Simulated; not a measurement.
**BP: response to strain**

BP is deformed so: equal xx and yy strain of +2 %. What stress and forces result, by LAPW, PAW and all-electron datasets made for the crystal?

Program: an electronic-structure code. Level of theory: DFT LDA, scalar-relativistic. These are calculated values, not measurements.

**1. The system as given**

The structure is cubic, space group F-43m (No. 216). Conventional cell: a = 4.538 Å, b = 4.538 Å, c = 4.538 Å, α = 90.00°, β = 90.00°, γ = 90.00°. B (site symmetry -43m) has 4 P at 1.97 Å as nearest neighbours. P (site symmetry -43m) has 4 B at 1.97 Å as nearest neighbours.

As a file:

```
B P
1.0
     0.00000    2.26900    2.26900
     2.26900    0.00000    2.26900
     2.26900    2.26900    0.00000
B P
1 1
Direct
  0.00000 0.00000 0.00000
  0.75000 0.75000 0.75000
```

Atoms are numbered in the order of the input: B1, P2.

**2. The deformed structure**

Space group F-43m before, I-4m2 after.

**3. Full-potential LAPW**

Input file input.yaml:

```yaml
crystal:
  lattice:
    - [0.0, 2.31438, 2.269]
    - [2.31438, 0.0, 2.269]
    - [2.31438, 2.31438, 0.0]
  atoms:
    - { symbol: B, position: [0.0, 0.0, 0.0] }
    - { symbol: P, position: [0.75, 0.75, 0.75] }
kpoints:
  mp_grid: { grid: [15, 15, 15] }
  band_path:
    path:
      - [0.0, 0.0, 0.0]
      - [0.0, 0.5, 0.5]
      - [0.25, 0.75, 0.5]
      - [0.0, 0.5, 0.0]
      - [0.0, 0.0, 0.0]
      - [0.5, 0.5, 0.0]
      - [0.38005, 0.61995, 0.0]
      - [-0.38005, 0.38005, 0.0]
      - [0.0, 0.0, 0.0]
    npoints: 5
scf:
  occupations: { method: fermi_dirac, width: 0.05 }
hamiltonian:
  xc: lda
  pseudopotentials: { kind: all_electron, lapw: { basis_error: 0.001 } }
output:
  forces: true
  stress: true
  eigenvalues: true
```

Run with:

```
dft run input.yaml --threads 1 --pin off --max-ram 3072MiB --backend cpu --events-out ev --progress --plain --runs-dir out
```

The log of the run, shortened:

```text
LAPW: plane waves up to 8.481 Å⁻¹, error target 1.0e-3 eV per atom; small_component_spin mean_spin; B in spheres of 0.925 Å, 5 of its electrons in bands, Dirac shells []; P in spheres of 1.066 Å, 13 of its electrons in bands, Dirac shells []
[...]
Pseudopotentials: kind: all_electron
Pseudopotential: B, LAPW, valence charge 5, Koelling and Harmon's equation, gaussian nucleus
Pseudopotential: P, LAPW, valence charge 13, Koelling and Harmon's equation, gaussian nucleus
Functional definition: SPW92
[...]
Crystal: 2 atoms, lattice volume = 24.307 Å³
Basis set: ecut = 274.033560998305 eV, 259 PW (Γ), exchange–correlation at level 2
Bands: 13, of which v1, the nominal top of the filled ones, is band 9 counted from 1 (8 counted from 0)
Symmetry: 8 space group operations
Space group: I-4m2 (ITA 119), of the structure as read, at distance tolerance 2.9e-5 Å
k-points: 288 of 3375 (time reversal used)
[...]
SCF iter   1: F=—  HF=-9950.967260 eV  |F-HF|=—  |Δ(HF+E_count)|=         —  Δρ=8.21e-2  dr2=1.87e0  ethr=1.04e-2  ⟨swp⟩=2.0  Hψ=27929  notcnv=0
[...]
the basis was enlarged: its passes take 28.1 KiB over the memory plan, 1 of 1 planned eigensolver slots
[...]
SCF iter   6: F=-9950.257908 eV  HF=-9950.257908 eV  |F-HF|=1.76e-10  |Δ(HF+E_count)|=   6.78e-9  Δρ=9.14e-6  dr2=9.74e-9  ethr=1.44e-8  ⟨swp⟩=2.4  Hψ=9406  notcnv=0
[...]
NSCF: frozen V_eff on 41 k-points
SCF converged after 6 iterations
Free energy (F): -9950.257908 eV
[...]
E sigma→0 (E₀):  -9950.257908 eV
Entropy (-TS):   -0.000000 eV (-0.000 meV/atom)
Fermi energy:    10.010536 eV
[...]
--- Forces (eV/Å), atoms counted from 1 ---
  atom   1  B     -0.00000000     0.00000000     0.00000000
  atom   2  P      0.00000000     0.00000000     0.00000000
[...]
--- Stress (GPa, compression-positive) ---
      -12.603018       0.000000      -0.000000
        0.000000     -12.603018       0.000000
       -0.000000       0.000000      -7.625309
  P = ⅓ Tr σ = -10.9438 GPa (-109.438 kbar)
--- Band table (eV; the first three rows and the last of 288) ---
  k-point 0: bands = ["-161.5310", "-157.9178", "-109.2642", "-109.2626", "-109.2626", "-5.6191", "9.3697", "9.3697", "9.5544", "12.6785", "12.7899", "12.7899", "16.1828"]
[...]
```

It took 35 s on 1 thread of Arm Neoverse V2, shared host; peak memory 0.4 GiB.

This run gives: pressure -10.94 GPa; gap 0.94 eV, indirect from Γ to Γ–M.

**4. PAW with frozen cores**

Input file input.yaml:

```yaml
crystal:
  lattice:
    - [0.0, 2.31438, 2.269]
    - [2.31438, 0.0, 2.269]
    - [2.31438, 2.31438, 0.0]
  atoms:
    - { symbol: B, position: [0.0, 0.0, 0.0] }
    - { symbol: P, position: [0.75, 0.75, 0.75] }
kpoints:
  mp_grid: { grid: [15, 15, 15] }
scf:
  occupations: { method: fermi_dirac, width: 0.05 }
hamiltonian:
  xc: lda
  pseudopotentials: { kind: paw }
output:
  forces: true
  stress: true
  eigenvalues: true
  efg: { contact_densities: true }
```

Run with:

```
dft run input.yaml --threads 1 --pin off --max-ram 3072MiB --backend cpu --events-out ev --progress --plain --runs-dir out
```

The log of the run, shortened:

```text
[...]
Pseudopotentials: kind: paw
Pseudopotential: B, paw, valence charge 3, recommended cutoff 420 eV (normal)
Pseudopotential: P, paw, valence charge 5, recommended cutoff 420 eV (normal)
[... 1 set-up line as earlier in the session ...]
[...]
Crystal: 2 atoms, lattice volume = 24.307 Å³
Basis set: ecut = 420 eV, 499 PW (Γ)
Bands: 8, of which v1, the nominal top of the filled ones, is band 4 counted from 1 (3 counted from 0)
[... 2 set-up lines as earlier in the session ...]
k-points: 288 of 3375 (time reversal used)
[...]
SCF iter   1: F=—  HF=-876.573947 eV  |F-HF|=—  |Δ(HF+E_count)|=         —  Δρ=5.25e-3  dr2=5.76e-3  ethr=1.77e-3  ⟨swp⟩=6.1  Hψ=21503  notcnv=0
[...]
SCF iter   6: F=-876.572659 eV  HF=-876.572659 eV  |F-HF|=1.30e-9  |Δ(HF+E_count)|=   3.20e-8  Δρ=2.68e-6  dr2=1.87e-9  ethr=1.25e-9  ⟨swp⟩=6.0  Hψ=12195  notcnv=0
[...]
Entropy (-TS):   -0.000000 eV (-0.000 meV/atom)
Fermi energy:    9.104839 eV
[...]
--- Forces (eV/Å), atoms counted from 1 ---
  atom   1  B     -0.00000000     0.00000000    -0.00000000
  atom   2  P      0.00000000    -0.00000000     0.00000000
[...]
--- Stress (GPa, compression-positive) ---
      -12.590198       0.000000       0.000000
        0.000000     -12.590198       0.000000
        0.000000       0.000000      -7.614767
  P = ⅓ Tr σ = -10.9317 GPa (-109.317 kbar)
--- PAW observables at the nuclei: V_zz in 10²¹ V/m², potentials from the cell's mean, atoms counted from 1 ---
  atom   1  B  V_zz =    -0.016408   η = 0.0000   by run symmetry: allowed
            electrostatic potential = -325.329473 V   contact ρ = 475.368908 e/Å³
  atom   2  P  V_zz =    -0.098859   η = 0.0000   by run symmetry: allowed
            electrostatic potential = -1495.183609 V   contact ρ = 15876.205226 e/Å³
--- Band table (eV; the first three rows and the last of 288) ---
  k-point 0: bands = ["-6.5246", "8.4643", "8.4643", "8.6492", "11.7724", "11.8836", "11.8836", "15.2759"]
[...]
```

Wall time 6.3 s (1 thread of Arm Neoverse V2, shared host); peak memory 0.37 GiB.

Read from it: pressure -10.93 GPa; gap on the k mesh 0.94 eV (an odd mesh misses the zone boundary); Vzz B1 -0.02 (η = 0.00), P2 -0.10 (η = 0.00) (10²¹ V/m²).

**5. All-electron PAW on datasets made for the crystal**

Changes to input.yaml since step 4:

```diff
@@ -14,3 +14,3 @@
   xc: lda
-  pseudopotentials: { kind: paw }
+  pseudopotentials: { kind: all_electron, datasets: crystal }
 output:
```

Run with:

```
dft run input.yaml --threads 1 --pin off --max-ram 3072MiB --backend cpu --events-out ev --progress --plain --runs-dir out
```

The log of the run, shortened:

```text
[...]
[... 1 set-up line as earlier in the session ...]
Pseudopotential: B, paw, valence charge 3, recommended cutoff 280 eV (normal), Koelling and Harmon's equation, gaussian nucleus
Pseudopotential: P, paw, valence charge 5, recommended cutoff 280 eV (normal), Koelling and Harmon's equation, gaussian nucleus
[... 1 set-up line as earlier in the session ...]
[...]
Crystal: 2 atoms, lattice volume = 24.307 Å³
Basis set: ecut = 280 eV, 259 PW (Γ)
Bands: 8, of which v1, the nominal top of the filled ones, is band 4 counted from 1 (3 counted from 0)
[... 2 set-up lines as earlier in the session ...]
k-points: 288 of 3375 (time reversal used)
[...]
SCF iter   1: F=—  HF=-9950.747555 eV  |F-HF|=—  |Δ(HF+E_count)|=         —  Δρ=8.77e-2  dr2=1.99e0  ethr=2.22e-2  ⟨swp⟩=2.1  Hψ=13638  notcnv=0
[...]
  The terms above E_closure are by the made datasets' own strengths, without shells solved beside the bands.
--- Forces (eV/Å), atoms counted from 1 ---
  atom   1  B     -0.00000000     0.00000000    -0.00000000
  atom   2  P      0.00000000     0.00000000     0.00000000
[...]
--- Stress (GPa, compression-positive) ---
      -12.610099       0.000000       0.000000
       -0.000000     -12.610099       0.000000
       -0.000000       0.000000      -7.632096
  P = ⅓ Tr σ = -10.9508 GPa (-109.508 kbar)
--- PAW observables at the nuclei: V_zz in 10²¹ V/m², potentials from the cell's mean, atoms counted from 1 ---
  atom   1  B  V_zz =    -0.013985   η = 0.0000   by run symmetry: allowed
            electrostatic potential = -323.378818 V   contact ρ = 475.400476 e/Å³
  atom   2  P  V_zz =    -0.097492   η = 0.0000   by run symmetry: allowed
            electrostatic potential = -1491.923185 V   contact ρ = 15888.902461 e/Å³
--- Band table (eV; the first three rows and the last of 288) ---
  k-point 0: bands = ["-5.6190", "9.3696", "9.3696", "9.5543", "12.6785", "12.7899"]
[...]
```

Run time: 15 s. Hardware: 1 thread of Arm Neoverse V2, shared host; peak memory 0.5 GiB.

Result: pressure -10.95 GPa; gap on the k mesh 0.94 eV (an odd mesh misses the zone boundary); Vzz B1 -0.01 (η = 0.00), P2 -0.10 (η = 0.00) (10²¹ V/m²).

**6. Stress and forces compared**

Stress (GPa, compression positive):

```
          method      xx      yy     zz    yz    xz    xy
            LAPW  -12.60  -12.60  -7.63  0.00  0.00  0.00
             PAW  -12.59  -12.59  -7.61  0.00  0.00  0.00
crystal datasets  -12.61  -12.61  -7.63  0.00  0.00  0.00
```

| method | pressure (GPa) | gap on the k mesh (eV) | Vzz B1 (10²¹ V/m²) | Vzz P2 (10²¹ V/m²) | SCF cycles, all passes |
| --- | --- | --- | --- | --- | --- |
| LAPW | -10.94 | 0.94 | – | – | 6 |
| PAW | -10.93 | 0.94 | -0.02 | -0.10 | 6 |
| crystal datasets | -10.95 | 0.94 | -0.01 | -0.10 | 7 |

**7. What came out**

```
                                 quantity                                                 value
                                 pressure  LAPW -10.94, PAW -10.93, crystal datasets -10.95 GPa
largest shear or deviatoric stress (LAPW)                                              3.32 GPa
```

**Reading.** The largest part of the stress beyond the pressure is 3.32 GPa in size, in the zz component; the atoms are carried along and not relaxed. No run of the undeformed cell stands beside it, so the pressure holds what the given cell had before the change. PAW: stress within 0.01 GPa of LAPW. Crystal datasets: stress within 0.01 GPa of LAPW.
